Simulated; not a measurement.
**ScZn: response to strain**

ScZn is deformed so: equal xx and yy strain of +1 %. What stress and forces result, by LAPW, PAW and all-electron datasets made for the crystal?

Computed with an electronic-structure code (DFT PBEsol, scalar-relativistic, unless a step's input says otherwise).

### 1 The structure to begin with

It takes space group Pm-3m (No. 221, cubic). The conventional cell has a = 3.350 Å, b = 3.350 Å, c = 3.350 Å, α = 90.00°, β = 90.00°, γ = 90.00°. Sc (site symmetry m-3m) has 8 Zn at 2.90 Å as nearest neighbours. Around Zn (site symmetry m-3m) lie 8 Sc at 2.90 Å.

Structure file:

```cif
data_structure
_symmetry_space_group_name_H-M 'Pm-3m'
_symmetry_Int_Tables_number 221
_cell_length_a 3.3500
_cell_length_b 3.3500
_cell_length_c 3.3500
_cell_angle_alpha 90.000
_cell_angle_beta 90.000
_cell_angle_gamma 90.000
_cell_volume 37.60
loop_
_atom_site_label
_atom_site_type_symbol
_atom_site_symmetry_multiplicity
_atom_site_Wyckoff_symbol
_atom_site_fract_x
_atom_site_fract_y
_atom_site_fract_z
_atom_site_occupancy
Sc1 Sc 1 a 0.00000 0.00000 0.00000 1
Zn1 Zn 1 b 0.50000 0.50000 0.50000 1
```

The file gives the conventional cell by its symmetry; the runs use the cell typed in the input.

Atoms are numbered in the order of the input: Sc1, Zn2.

### 2 The deformed structure

Space group Pm-3m before, P4/mmm after.

### 3 LAPW, all electrons

input.yaml reads:

```yaml
crystal:
  lattice:
    - [3.3835, 0.0, 0.0]
    - [0.0, 3.3835, 0.0]
    - [0.0, 0.0, 3.35]
  atoms:
    - { symbol: Sc, position: [0.0, 0.0, 0.0] }
    - { symbol: Zn, position: [0.5, 0.5, 0.5] }
kpoints:
  mp_grid: { grid: [10, 10, 10] }
  band_path:
    path:
      - [0.0, 0.0, 0.0]
      - [0.0, 0.5, 0.0]
      - [0.5, 0.5, 0.0]
      - [0.0, 0.0, 0.0]
      - [0.0, 0.0, 0.5]
      - [0.0, 0.5, 0.5]
      - [0.5, 0.5, 0.5]
      - [0.0, 0.0, 0.5]
      - [0.0, 0.5, 0.0]
    npoints: 5
scf:
  occupations: { method: fermi_dirac, width: 0.03 }
hamiltonian:
  xc: pbesol
  pseudopotentials: { kind: all_electron, lapw: { basis_error: 0.0005 } }
output:
  forces: true
  stress: true
  eigenvalues: true
```

The run is started by

```bash
$ dft run input.yaml --threads 1 --pin off --max-ram 3072MiB --backend cpu --events-out ev --progress --plain --runs-dir out
```

What it wrote, shortened:

```text
LAPW: plane waves up to 7.723 Å⁻¹, error target 5.0e-4 eV per atom; small_component_spin mean_spin; Sc in spheres of 1.454 Å, 11 of its electrons in bands, Dirac shells []; Zn in spheres of 1.466 Å, 20 of its electrons in bands, Dirac shells []
[...]
Pseudopotentials: kind: all_electron
Pseudopotential: Sc, LAPW, valence charge 11, Koelling and Harmon's equation, gaussian nucleus
Pseudopotential: Zn, LAPW, valence charge 20, Koelling and Harmon's equation, gaussian nucleus
Functional definition: PBEsol
[...]
Crystal: 2 atoms, lattice volume = 38.351 Å³
Basis set: ecut = 227.26072064277017 eV, 297 PW (Γ), exchange–correlation at level 2
Bands: 20, of which v1, the nominal top of the filled ones, is band 16 counted from 1 (15 counted from 0)
Symmetry: 16 space group operations
Space group: P4/mmm (ITA 123), of the structure as read, at distance tolerance 3.4e-5 Å
k-points: 126 of 1000
[...]
SCF iter   1: F=—  HF=-69607.120853 eV  |F-HF|=—  |Δ(HF+E_count)|=         —  Δρ=1.51e-2  dr2=6.15e-2  ethr=1.97e-4  ⟨swp⟩=2.9  Hψ=17334  notcnv=0
[...]
SCF iter  10: F=-69606.777389 eV  HF=-69606.777389 eV  |F-HF|=5.52e-9  |Δ(HF+E_count)|=   5.20e-8  Δρ=2.49e-6  dr2=2.81e-9  ethr=3.03e-10  ⟨swp⟩=2.1  Hψ=7423  notcnv=0
[...]
the search or the solves at the SCF's close seem to have found levels that the self-consistency loop had missed (the run counts 1). By its estimate they hold under 1e-12 electrons; where the run keeps them, the occupations were computed again with them
NSCF: frozen V_eff on 41 k-points
SCF converged after 10 iterations
Free energy (F): -69606.777389 eV
[...]
E sigma→0 (E₀):  -69606.774465 eV
Entropy (-TS):   -0.005847 eV (-2.924 meV/atom)
Fermi energy:    11.466575 eV
[...]
--- Forces (eV/Å), atoms counted from 1 ---
  atom   1  Sc    -0.00000000     0.00000000     0.00000000
  atom   2  Zn    -0.00000000     0.00000000     0.00000000
[...]
--- Stress (GPa, compression-positive) ---
       -4.819464       0.000000       0.000000
        0.000000      -4.819464       0.000000
        0.000000       0.000000      -4.263838
  P = ⅓ Tr σ = -4.6343 GPa (-46.343 kbar)
--- Band table (eV; the first three rows and the last of 126) ---
  k-point 0: bands = ["-114.1029", "-68.4120", "-68.4120", "-68.4111", "-38.0747", "-16.7098", "-16.7098", "-16.7029", "3.9267", "4.4154", "4.4174", "4.6915", "4.6988", "4.6988", "11.5419", "11.5492", "14.2707", "14.3020", "14.3020", "16.6630"]
[...]
```

It took 30 s on 1 thread of Arm Neoverse V1, shared host; peak memory 0.49 GiB.

Read from it: pressure -4.63 GPa; no gap.

### 4 Frozen-core PAW

input.yaml reads:

```yaml
crystal:
  lattice:
    - [3.3835, 0.0, 0.0]
    - [0.0, 3.3835, 0.0]
    - [0.0, 0.0, 3.35]
  atoms:
    - { symbol: Sc, position: [0.0, 0.0, 0.0] }
    - { symbol: Zn, position: [0.5, 0.5, 0.5] }
kpoints:
  mp_grid: { grid: [10, 10, 10] }
scf:
  occupations: { method: fermi_dirac, width: 0.03 }
hamiltonian:
  xc: pbesol
  pseudopotentials: { kind: paw }
output:
  forces: true
  stress: true
  eigenvalues: true
  efg: { contact_densities: true }
  write_density: true
  write_potential: true
  elf: true
  volumetric_format: npy
```

The run is started by

```bash
$ dft run input.yaml --threads 1 --pin off --max-ram 3072MiB --backend cpu --events-out ev --progress --plain --runs-dir out
```

What it wrote, shortened:

```text
[...]
Pseudopotentials: kind: paw
Pseudopotential: Sc, paw, valence charge 11, recommended cutoff 420 eV (normal)
Pseudopotential: Zn, paw, valence charge 12, recommended cutoff 420 eV (normal)
Functional definition: PBEsol
[...]
Crystal: 2 atoms, lattice volume = 38.351 Å³
Basis set: ecut = 420 eV, 739 PW (Γ), exchange–correlation on 48×48×48 points (8 copies of the dense FFT grid, shifted against one another)
Bands: 16, of which v1, the nominal top of the filled ones, is band 12 counted from 1 (11 counted from 0)
Symmetry: 16 space group operations
Space group: P4/mmm (ITA 123), of the structure as read, at distance tolerance 3.4e-5 Å
k-points: 126 of 1000
[...]
SCF iter   1: F=—  HF=-5393.017497 eV  |F-HF|=—  |Δ(HF+E_count)|=         —  Δρ=5.59e-3  dr2=1.45e-2  ethr=1.77e-3  ⟨swp⟩=5.3  Hψ=9443  notcnv=0
[...]
--- Forces (eV/Å), atoms counted from 1 ---
  atom   1  Sc     0.00000000     0.00000000     0.00000000
  atom   2  Zn     0.00000000    -0.00000000    -0.00000000
[...]
--- Stress (GPa, compression-positive) ---
       -4.817336       0.000000       0.000000
        0.000000      -4.817336       0.000000
        0.000000       0.000000      -4.261258
  P = ⅓ Tr σ = -4.6320 GPa (-46.320 kbar)
--- PAW observables at the nuclei: V_zz in 10²¹ V/m², potentials from the cell's mean, atoms counted from 1 ---
  atom   1  Sc V_zz =    -0.024404   η = 0.0000   by run symmetry: allowed
            electrostatic potential = -2369.782195 V   contact ρ = 48428.273780 e/Å³
  atom   2  Zn V_zz =    +0.011398   η = 0.0000   by run symmetry: allowed
            electrostatic potential = -3944.518649 V   contact ρ = 166289.690867 e/Å³
--- Band table (eV; the first three rows and the last of 126) ---
  k-point 0: bands = ["-39.3945", "-18.0316", "-18.0316", "-18.0247", "2.6056", "3.0776", "3.0797", "3.3522", "3.3595", "3.3595", "10.2202", "10.2274", "12.9499", "12.9813", "12.9813", "15.3411"]
[...]
```

Wall time 7.8 s (1 thread of Arm Neoverse V1, shared host); peak memory 0.41 GiB.

This run gives: pressure -4.63 GPa; no gap; Vzz Sc1 -0.02 (η = 0.00), Zn2 0.01 (η = 0.00) (10²¹ V/m²).

Density in a lattice plane of the grid's cell (edges 3.38 and 3.35 Å, at 0.000 of the third edge), which holds Sc.

Ten even steps from ' ' (0.10 e/Å³) to '@' (7.39 e/Å³):
```
@@@@%%**==::                          ::==**%%@@
%%%%**++--..                          ..--++**%%
++++==--....                          ....--==++
--::::..                                  ..::::
....                                          ..
                                                
                                                
                                                
                                                
                                                
                                                
                                                
                                                
                                                
....                                          ..
--::::..                                  ..::::
++++==--....                          ....--==++
%%%%**++--..                          ..--++**%%
@@@@%%**==::                          ::==**%%@@
@@@@@@##==::..                      ..::==##@@@@
```
Columns run along the first of these edges and rows up along the second, over one cell in 24 and 20 even steps from the bottom left corner. Atoms in the plane (fractional): Sc at (0.00, 0.00).

ELF in the same plane.

Ten even steps from '0' (0.00) to '9' (0.74):
```
136898621112221112689863
678997411112321111479987
999985311123332111358999
998753111234443211135789
665421112345554321112456
221111123556665532111112
000112245566666554221100
111123456666666665432111
122234566666666666543222
222345566666666666554322
122234566666666666543222
111123456666666665432111
000112245566666554221100
221111123556665532111112
665421112345554321112456
998753111234443211135789
999985311123332111358999
678997411112321111479987
136898621112221112689863
014898621012221012689841
```
Columns run along the first of these edges and rows up along the second, over one cell in 24 and 20 even steps from the bottom left corner. Atoms in the plane (fractional): Sc at (0.00, 0.00).

Both are smooth fields of the valence electrons: close to the nuclei they are not physical.

Outside the cores ELF peaks at 0.50 between the atoms, 1.7 Å from Zn.

### 5 Datasets made for this crystal

Edit input.yaml of step 4 so:

```diff
@@ -14,3 +14,3 @@
   xc: pbesol
-  pseudopotentials: { kind: paw }
+  pseudopotentials: { kind: all_electron, datasets: crystal }
 output:
@@ -20,5 +20 @@
   efg: { contact_densities: true }
-  write_density: true
-  write_potential: true
-  elf: true
-  volumetric_format: npy
```

The run is started by

```bash
$ dft run input.yaml --threads 1 --pin off --max-ram 3072MiB --backend cpu --events-out ev --progress --plain --runs-dir out
```

What it wrote, shortened:

```text
[...]
band count auto-derived: 17 (N_el = 23.0; filled up to band 12; 16 by the electrons, moments and atoms)
[...]
Pseudopotentials: kind: all_electron
Pseudopotential: Sc, paw, valence charge 11, recommended cutoff 240 eV (normal), Koelling and Harmon's equation, gaussian nucleus
Pseudopotential: Zn, paw, valence charge 12, recommended cutoff 240 eV (normal), Koelling and Harmon's equation, gaussian nucleus
Functional definition: PBEsol
[...]
Crystal: 2 atoms, lattice volume = 38.351 Å³
Basis set: ecut = 240 eV, 333 PW (Γ), exchange–correlation on 36×36×36 points (8 copies of the dense FFT grid, shifted against one another)
Bands: 17, of which v1, the nominal top of the filled ones, is band 12 counted from 1 (11 counted from 0)
Symmetry: 16 space group operations
Space group: P4/mmm (ITA 123), of the structure as read, at distance tolerance 3.4e-5 Å
k-points: 126 of 1000
[...]
--- Forces (eV/Å), atoms counted from 1 ---
  atom   1  Sc     0.00000000     0.00000000     0.00000000
  atom   2  Zn    -0.00000000    -0.00000000     0.00000000
[...]
--- Stress (GPa, compression-positive) ---
       -4.818321       0.000000       0.000000
        0.000000      -4.818321       0.000000
        0.000000       0.000000      -4.262652
  P = ⅓ Tr σ = -4.6331 GPa (-46.331 kbar)
--- PAW observables at the nuclei: V_zz in 10²¹ V/m², potentials from the cell's mean, atoms counted from 1 ---
  atom   1  Sc V_zz =    -0.018223   η = 0.0000   by run symmetry: allowed
            electrostatic potential = -2368.371969 V   contact ρ = 48473.633818 e/Å³
  atom   2  Zn V_zz =    +0.010945   η = 0.0000   by run symmetry: allowed
            electrostatic potential = -3943.030102 V   contact ρ = 166359.638012 e/Å³
--- Band table (eV; the first three rows and the last of 126) ---
  k-point 0: bands = ["-38.0747", "-16.7097", "-16.7097", "-16.7028", "3.9267", "4.4153", "4.4175", "4.6918", "4.6990", "4.6990", "11.5419", "11.5491", "14.2707", "14.3020", "14.3020"]
[...]
```

Wall time 16 s (1 thread of Arm Neoverse V1, shared host); peak memory 0.51 GiB.

Result: pressure -4.63 GPa; no gap.

### 6 Side by side

Stress (GPa, compression positive):

| method | xx | yy | zz | yz | xz | xy |
| --- | --- | --- | --- | --- | --- | --- |
| LAPW | -4.82 | -4.82 | -4.26 | 0.00 | 0.00 | 0.00 |
| PAW | -4.82 | -4.82 | -4.26 | 0.00 | 0.00 | 0.00 |
| crystal datasets | -4.82 | -4.82 | -4.26 | 0.00 | 0.00 | 0.00 |

| method | pressure (GPa) | Vzz Sc1 (10²¹ V/m²) | Vzz Zn2 (10²¹ V/m²) | SCF cycles, all passes |
| --- | --- | --- | --- | --- |
| LAPW | -4.63 | – | – | 10 |
| PAW | -4.63 | -0.02 | 0.01 | 7 |
| crystal datasets | -4.63 | -0.02 | 0.01 | 9 |

### 7 Results

| quantity | value |
| --- | --- |
| pressure | LAPW -4.63, PAW -4.63, crystal datasets -4.63 GPa |
| largest shear or deviatoric stress (LAPW) | 0.37 GPa |

In words: The largest part of the stress beyond the pressure is 0.37 GPa in size, in the zz component; the atoms are carried along and not relaxed. No run of the undeformed cell stands beside it, so the pressure holds what the given cell had before the change. PAW: stress within 0.01 GPa of LAPW. Crystal datasets: stress within 0.01 GPa of LAPW.
